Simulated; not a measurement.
# Ga: stress in a strained cell

Ga is deformed so: equal xx and yy strain of +3 %. What stress and forces result, by LAPW, PAW and all-electron datasets made for the crystal?

Program: an electronic-structure code. Level of theory: DFT LDA, scalar-relativistic. These are calculated values, not measurements.

### 1 The system as given

Symmetry: Cmcm, No. 63, orthorhombic system. The conventional cell has a = 2.900 Å, b = 8.130 Å, c = 3.170 Å, α = 90.00°, β = 90.00°, γ = 90.00°. Ga (site symmetry m2m) has 8 Ga at 2.68 to 2.90 Å as nearest neighbours.

As a file:

```
Ga
1.0
     1.45000   -4.06500    0.00000
     1.45000    4.06500    0.00000
     0.00000    0.00000    3.17000
Ga
2
Direct
  0.86700 0.13300 0.25000
  0.13300 0.86700 0.75000
```

Atoms are numbered in the order of the input: Ga1, Ga2.

### 2 After the deformation

Space group Cmcm before, Cmcm after.

### 3 Full-potential LAPW

input.yaml

```yaml
crystal:
  lattice:
    - [1.4935, -4.18695, 0.0]
    - [1.4935, 4.18695, 0.0]
    - [0.0, 0.0, 3.17]
  atoms:
    - { symbol: Ga, position: [0.867, 0.133, 0.25] }
    - { symbol: Ga, position: [0.133, 0.867, 0.75] }
kpoints:
  mp_grid: { grid: [12, 12, 10] }
  band_path:
    path:
      - [0.0, 0.0, 0.0]
      - [-0.5, 0.5, 0.0]
      - [-0.2818093587, 0.7181906413, 0.0]
      - [0.2818093587, 0.2818093587, 0.0]
      - [0.0, 0.0, 0.0]
      - [0.0, 0.0, 0.5]
      - [0.2818093587, 0.2818093587, 0.5]
      - [-0.2818093587, 0.7181906413, 0.5]
      - [-0.5, 0.5, 0.5]
    npoints: 5
scf:
  occupations: { method: fermi_dirac, width: 0.08 }
hamiltonian:
  xc: lda
  pseudopotentials: { kind: all_electron, lapw: { basis_error: 0.001 } }
output:
  forces: true
  stress: true
  eigenvalues: true
```

The run is started by

```console
$ dft run input.yaml --threads 1 --pin off --max-ram 3072MiB --backend cpu --events-out ev --progress --plain --runs-dir out
```

The log of the run (excerpt; [...] marks lines left out):

```text
LAPW: plane waves up to 8.031 Å⁻¹, error target 1.0e-3 eV per atom; small_component_spin mean_spin; Ga in spheres of 1.367 Å, 21 of its electrons in bands, Dirac shells []
[...]
Pseudopotentials: kind: all_electron
Pseudopotential: Ga, LAPW, valence charge 21, Koelling and Harmon's equation, gaussian nucleus
Functional definition: SPW92
[...]
Crystal: 2 atoms, lattice volume = 39.645 Å³
Basis set: ecut = 245.74795851544786 eV, 337 PW (Γ), FFT grids on a1+a2, a2, a3, exchange–correlation at level 2
Bands: 26, of which v1, the nominal top of the filled ones, is band 21 counted from 1 (20 counted from 0)
Symmetry: 8 space group operations
Space group: Cmcm (ITA 63), of the structure as read, at distance tolerance 3.4e-5 Å
k-points: 258 of 1440
[...]
SCF iter   1: F=—  HF=-105647.729867 eV  |F-HF|=—  |Δ(HF+E_count)|=         —  Δρ=1.10e-2  dr2=3.42e-2  ethr=8.10e-5  ⟨swp⟩=3.0  Hψ=45171  notcnv=0
[...]
SCF iter   8: F=-105647.656024 eV  HF=-105647.656024 eV  |F-HF|=4.34e-9  |Δ(HF+E_count)|=   8.99e-8  Δρ=7.24e-6  dr2=2.17e-8  ethr=9.57e-10  ⟨swp⟩=2.0  Hψ=18922  notcnv=0
[...]
NSCF: frozen V_eff on 41 k-points
SCF converged after 8 iterations
Free energy (F): -105647.656024 eV
[...]
E sigma→0 (E₀):  -105647.646740 eV
Entropy (-TS):   -0.018568 eV (-9.284 meV/atom)
Fermi energy:    10.668572 eV
[...]
--- Forces (eV/Å), atoms counted from 1 ---
  atom   1  Ga     0.00000000     0.15479236     0.00000000
  atom   2  Ga     0.00000000    -0.15479236     0.00000000
[...]
--- Stress (GPa, compression-positive) ---
       -7.426085       0.000000       0.000000
        0.000000      -5.171003       0.000000
        0.000000       0.000000      -4.959514
  P = ⅓ Tr σ = -5.8522 GPa (-58.522 kbar)
--- Band table (eV; the first three rows and the last of 258) ---
  k-point 0: bands = ["-132.1900", "-132.1893", "-83.4194", "-83.4161", "-83.4131", "-83.4125", "-83.4026", "-83.3961", "-4.4502", "-4.4186", "-4.3656", "-4.3433", "-4.1984", "-4.1782", "-4.1551", "-4.1521", "-4.1404", "-4.0011", "-0.1207", "8.4768", "8.7187", "13.9897", "17.6847", [...]
[...]
```

It took 58 s on 1 thread of Arm Neoverse V1, shared host; peak memory 0.63 GiB.

Result: pressure -5.85 GPa; no gap; largest force 0.155 eV/Å.

### 4 Frozen-core PAW

input.yaml

```yaml
crystal:
  lattice:
    - [1.4935, -4.18695, 0.0]
    - [1.4935, 4.18695, 0.0]
    - [0.0, 0.0, 3.17]
  atoms:
    - { symbol: Ga, position: [0.867, 0.133, 0.25] }
    - { symbol: Ga, position: [0.133, 0.867, 0.75] }
kpoints:
  mp_grid: { grid: [12, 12, 10] }
scf:
  occupations: { method: fermi_dirac, width: 0.08 }
hamiltonian:
  xc: lda
  pseudopotentials: { kind: paw }
output:
  forces: true
  stress: true
  eigenvalues: true
  efg: { contact_densities: true }
```

The run is started by

```console
$ dft run input.yaml --threads 1 --pin off --max-ram 3072MiB --backend cpu --events-out ev --progress --plain --runs-dir out
```

The log of the run (excerpt; [...] marks lines left out):

```text
[...]
Pseudopotentials: kind: paw
Pseudopotential: Ga, paw, valence charge 13, recommended cutoff 420 eV (normal)
[... 1 set-up line as earlier in the session ...]
[...]
Crystal: 2 atoms, lattice volume = 39.645 Å³
Basis set: ecut = 420 eV, 775 PW (Γ)
Bands: 17, of which v1, the nominal top of the filled ones, is band 13 counted from 1 (12 counted from 0)
[... 2 set-up lines as earlier in the session ...]
k-points: 258 of 1440
[...]
SCF iter   1: F=—  HF=-7413.775947 eV  |F-HF|=—  |Δ(HF+E_count)|=         —  Δρ=5.55e-3  dr2=4.75e-3  ethr=1.77e-3  ⟨swp⟩=5.2  Hψ=20589  notcnv=0
[...]
SCF iter   7: F=-7413.773664 eV  HF=-7413.773664 eV  |F-HF|=1.52e-8  |Δ(HF+E_count)|=   4.40e-8  Δρ=6.68e-6  dr2=1.51e-8  ethr=3.85e-10  ⟨swp⟩=4.2  Hψ=15710  notcnv=0
[...]
  atom   1  Ga     0.00000000     0.15529113     0.00000000
  atom   2  Ga     0.00000000    -0.15529113     0.00000000
[...]
--- Stress (GPa, compression-positive) ---
       -7.459910       0.000000       0.000000
        0.000000      -5.214278       0.000000
        0.000000       0.000000      -4.998114
  P = ⅓ Tr σ = -5.8908 GPa (-58.908 kbar)
--- PAW observables at the nuclei: V_zz in 10²¹ V/m², potentials from the cell's mean, atoms counted from 1 ---
  atom   1  Ga V_zz =    -2.681872   η = 0.0426   by run symmetry: allowed
            electrostatic potential = -4132.178227 V   contact ρ = 186495.497741 e/Å³
  atom   2  Ga V_zz =    -2.681872   η = 0.0426   by run symmetry: allowed
            electrostatic potential = -4132.178227 V   contact ρ = 186495.497741 e/Å³
--- Band table (eV; the first three rows and the last of 258) ---
  k-point 0: bands = ["-6.4290", "-6.3973", "-6.3443", "-6.3217", "-6.1772", "-6.1576", "-6.1340", "-6.1312", "-6.1199", "-5.9806", "-2.0808", "6.5126", "6.7589", "12.0264", "15.7192", "15.7952", "16.6973"]
[...]
```

Wall time 13 s (1 thread of Arm Neoverse V1, shared host); peak memory 0.43 GiB.

This run gives: pressure -5.89 GPa; no gap; largest force 0.155 eV/Å; Vzz Ga1 -2.68 (η = 0.04) (10²¹ V/m²).

### 5 All-electron PAW on datasets made for the crystal

input.yaml: that of step 4 with these lines changed.

```diff
@@ -14,3 +14,3 @@
   xc: lda
-  pseudopotentials: { kind: paw }
+  pseudopotentials: { kind: all_electron, datasets: crystal }
 output:
```

The run is started by

```console
$ dft run input.yaml --threads 1 --pin off --max-ram 3072MiB --backend cpu --events-out ev --progress --plain --runs-dir out
```

The log of the run:

```text
hamiltonian.pseudopotentials.datasets: crystal makes datasets for this crystal and solves the spheres of its atoms anew in each pass: cutoff 240.0 eV, the density's 960.0 eV; for an error of 0.50 meV an atom under PBE, 1.0 meV for the cell; an energy difference from a run of another recipe may be off by several times the error for the cell, under r2SCAN by more, where some 0.1 meV an atom stays at smaller errors; Ga in spheres of 1.365 Å, 13 of its electrons in bands
Engine: dft
[... 1 set-up line as earlier in the session ...]
Pseudopotential: Ga, paw, valence charge 13, recommended cutoff 240 eV (normal), Koelling and Harmon's equation, gaussian nucleus
[... 1 set-up line as earlier in the session ...]
  exchange = slater_x
  correlation = pw_c
Crystal: 2 atoms, lattice volume = 39.645 Å³
Basis set: ecut = 240 eV, 337 PW (Γ)
Bands: 17, of which v1, the nominal top of the filled ones, is band 13 counted from 1 (12 counted from 0)
[... 2 set-up lines as earlier in the session ...]
k-points: 258 of 1440
Non-local potential: Ga, projectors of the file, l = 0: 1, l = 1: 1, l = 2: 2
PAW form: soft (Blöchl's): semilocal exchange-correlation on the pseudo side does not see the compensation charge
PAW one-centre angular grid: Ga, 590 points (default); XC on its mesh's 1915 points in the sphere
Initial density: superposition of atomic densities (neutral atoms: chi_scale 0, normalization atom)
Initial wavefunctions: pseudopotential atomic-orbital guess
Functional: x = slater, c = lda
iter 1 solved again at ethr=4.09e-4 eV; its pass at ethr=1.00e-1 eV (dr2=1.06e-1 eV) is discarded
SCF iter   1: F=—  HF=-105647.681893 eV  |F-HF|=—  |Δ(HF+E_count)|=         —  Δρ=1.57e-2  dr2=1.00e-1  ethr=4.09e-4  ⟨swp⟩=4.2  Hψ=22973  notcnv=0
preconditioner: auto → Kerker (q_TF=auto, 2.543 Å⁻¹)  [metal: Δε(μ)=0.038 eV  Ē_g=16.399 eV  σ=0.080 eV  W_gap=0.12  n_scr=12 (ndim 8)  ℏωp=30.1 eV  f_vac=0.000  D(μ)=0.88/eV (n_scr^D=4)]
SCF iter   2: F=—  HF=-105647.661549 eV  |F-HF|=—  |Δ(HF+E_count)|=   2.03e-2  Δρ=1.02e-2  dr2=4.27e-2  ethr=3.85e-4  ⟨swp⟩=2.0  Hψ=7836  notcnv=0  defer=4
iter 3 solved again at ethr=1.60e-5 eV; its pass at ethr=1.64e-4 eV (dr2=4.17e-3 eV) is discarded
SCF iter   3: F=—  HF=-105647.658220 eV  |F-HF|=—  |Δ(HF+E_count)|=   3.33e-3  Δρ=3.11e-3  dr2=4.17e-3  ethr=1.60e-5  ⟨swp⟩=2.0  Hψ=17369  notcnv=0  defer=2
SCF iter   4: F=—  HF=-105647.657123 eV  |F-HF|=—  |Δ(HF+E_count)|=   1.10e-3  Δρ=1.42e-3  dr2=8.75e-4  ethr=1.60e-5  ⟨swp⟩=3.0  Hψ=9209  notcnv=0  defer=2
SCF iter   5: F=—  HF=-105647.656772 eV  |F-HF|=—  |Δ(HF+E_count)|=   3.50e-4  Δρ=9.46e-4  dr2=4.02e-4  ethr=3.37e-6  ⟨swp⟩=2.0  Hψ=9441  notcnv=0  defer=3
SCF iter   6: F=—  HF=-105647.656509 eV  |F-HF|=—  |Δ(HF+E_count)|=   2.63e-4  Δρ=1.20e-4  dr2=7.52e-6  ethr=1.55e-6  ⟨swp⟩=3.0  Hψ=11305  notcnv=0  defer=1
SCF iter   7: F=—  HF=-105647.656504 eV  |F-HF|=—  |Δ(HF+E_count)|=   5.16e-6  Δρ=1.82e-5  dr2=1.89e-7  ethr=2.89e-8  ⟨swp⟩=3.0  Hψ=10634  notcnv=0  defer=1
SCF iter   8: F=—  HF=-105647.656504 eV  |F-HF|=—  |Δ(HF+E_count)|=   4.99e-9  Δρ=8.35e-6  dr2=3.76e-8  ethr=7.26e-10  ⟨swp⟩=2.9  Hψ=8386  notcnv=0
SCF iter   9: F=-105647.656504 eV  HF=-105647.656504 eV  |F-HF|=2.04e-10  |Δ(HF+E_count)|=   5.91e-8  Δρ=1.90e-6  dr2=1.69e-9  ethr=1.44e-10  ⟨swp⟩=3.0  Hψ=11290  notcnv=0
38 of the run's printed levels, from 14.51 eV on, may lie off, as they stand: their residual norms reach 0.030 eV (residual_norms_ev in the JSON report holds each one's)
SCF 1 converged in 9 iterations: F = -105647.656504 eV  dr2 = 1.69e-9
  Residual-converged pass: ⟨swp⟩=1.9  Hψ=4975  notcnv=0  max |occ|·‖R‖ = 5.3e-6 eV (tolerance 5.3e-6 eV)  dr2=1.68e-9  dr2_onsite=4.63e-10  max |Δocc| = 4.0e-9
SCF converged after 9 iterations
Free energy (F): -105647.656504 eV
Harris-Foulkes:  -105647.656504 eV  (|F-HF|=2.04e-10)
Internal energy: -105647.637937 eV  (E = F + TS)
E sigma→0 (E₀):  -105647.647220 eV
Entropy (-TS):   -0.018567 eV (-9.284 meV/atom)
Past the cutoff: the bands carry plane waves up to 1.75 times it, of which those up to 1.5 times it add -0.000223 eV an atom, each by itself; the spheres take 0.000425 eV an atom off the energy for waves past 1.75 times it
By the cutoff:   a pressure is off by up to 0.008 GPa (1.2 times the spheres' own share and the shells' term, over an atom's volume, and 0.004 GPa: a bound that held against runs at twice the plane waves)
Past the cutoffs: a stress includes 0.0018 GPa for waves and charges beyond them, in addition to the slope of what the spheres take
In the spheres:  the bands' charges fall short by 3.0e-6 e at most (sound up to 1e-3)
Fermi energy:    10.668602 eV
--- Per-component energies (eV) ---
  The terms above E_closure are by the made datasets' own strengths, without shells solved beside the bands.
--- Forces (eV/Å), atoms counted from 1 ---
  atom   1  Ga     0.00000000     0.15479965     0.00000000
  atom   2  Ga     0.00000000    -0.15479965     0.00000000
  max |Σ_I F_I| component: 2.78e-17 eV/Å
--- Stress (GPa, compression-positive) ---
       -7.428990       0.000000       0.000000
        0.000000      -5.171810       0.000000
        0.000000       0.000000      -4.961461
  P = ⅓ Tr σ = -5.8541 GPa (-58.541 kbar)
--- PAW observables at the nuclei: V_zz in 10²¹ V/m², potentials from the cell's mean, atoms counted from 1 ---
  atom   1  Ga V_zz =    -2.682466   η = 0.0386   by run symmetry: allowed
            electrostatic potential = -4128.758385 V   contact ρ = 186562.116635 e/Å³
  atom   2  Ga V_zz =    -2.682466   η = 0.0386   by run symmetry: allowed
            electrostatic potential = -4128.758385 V   contact ρ = 186562.116635 e/Å³
--- Band table (eV; the first three rows and the last of 258) ---
  k-point 0: bands = ["-4.4498", "-4.4187", "-4.3653", "-4.3434", "-4.1986", "-4.1776", "-4.1553", "-4.1522", "-4.1398", "-4.0012", "-0.1206", "8.4767", "8.7187", "13.9898", "17.6847", "17.7595", "18.6616"]
  k-point 1: bands = ["-4.4326", "-4.4266", "-4.3636", "-4.3294", "-4.2133", "-4.2035", "-4.1504", "-4.1328", "-4.1283", "-4.0153", "0.0300", "8.6514", "8.7351", "12.6038", "17.8987", "18.7884", "19.4345"]
  k-point 2: bands = ["-4.4399", "-4.3836", "-4.3627", "-4.2992", "-4.2408", "-4.2374", "-4.1480", "-4.1091", "-4.1079", "-4.0516", "0.4840", "8.4450", "9.1695", "10.9708", "18.2346", "18.3040", "18.3892"]
  k-point 257: bands = ["-4.3988", "-4.3988", "-4.3092", "-4.3092", "-4.2186", "-4.2186", "-4.1513", "-4.1513", "-4.1011", "-4.1011", "5.2695", "5.2695", "6.8101", "6.8101", "19.5736", "19.5736", "21.2014"]
  guard bands above this table: 0 of the run's 17 bands, where the rule asks 2: the bands that hold charge and the lowest empty level above them stay in the table. A level can be missing at the table's top as with no guard band: raise scf.n_extra_bands
```

Run time: 86 s. Hardware: 1 thread of Arm Neoverse V1, shared host; peak memory 0.59 GiB.

This run gives: pressure -5.85 GPa; largest force 0.155 eV/Å; Vzz Ga1 -2.68 (η = 0.04) (10²¹ V/m²).

### 6 Stress and forces compared

Stress (GPa, compression positive):

```
          method     xx     yy     zz    yz    xz    xy
            LAPW  -7.43  -5.17  -4.96  0.00  0.00  0.00
             PAW  -7.46  -5.21  -5.00  0.00  0.00  0.00
crystal datasets  -7.43  -5.17  -4.96  0.00  0.00  0.00
```

Forces (eV/Å):

| atom | LAPW x | LAPW y | LAPW z | PAW x | PAW y | PAW z | crystal datasets x | crystal datasets y | crystal datasets z |
| --- | --- | --- | --- | --- | --- | --- | --- | --- | --- |
| Ga1 | 0.000 | 0.155 | 0.000 | 0.000 | 0.155 | 0.000 | 0.000 | 0.155 | 0.000 |
| Ga2 | 0.000 | -0.155 | 0.000 | 0.000 | -0.155 | 0.000 | 0.000 | -0.155 | 0.000 |

| method | pressure (GPa) | largest force (eV/Å) | Vzz Ga1 (10²¹ V/m²) | SCF cycles, all passes |
| --- | --- | --- | --- | --- |
| LAPW | -5.85 | 0.155 | – | 8 |
| PAW | -5.89 | 0.155 | -2.68 | 7 |
| crystal datasets | -5.85 | 0.155 | -2.68 | 9 |

### 7 What came out

| quantity | value |
| --- | --- |
| pressure | LAPW -5.85, PAW -5.89, crystal datasets -5.85 GPa |
| largest shear or deviatoric stress (LAPW) | 1.57 GPa |

What this shows: The largest part of the stress beyond the pressure is 1.57 GPa in size, in the xx component; the atoms are carried along and not relaxed. No run of the undeformed cell stands beside it, so the pressure holds what the given cell had before the change. PAW: stress within 0.04 GPa of LAPW, forces within 1 meV/Å. Crystal datasets: stress within 0.01 GPa of LAPW, forces within 1 meV/Å.
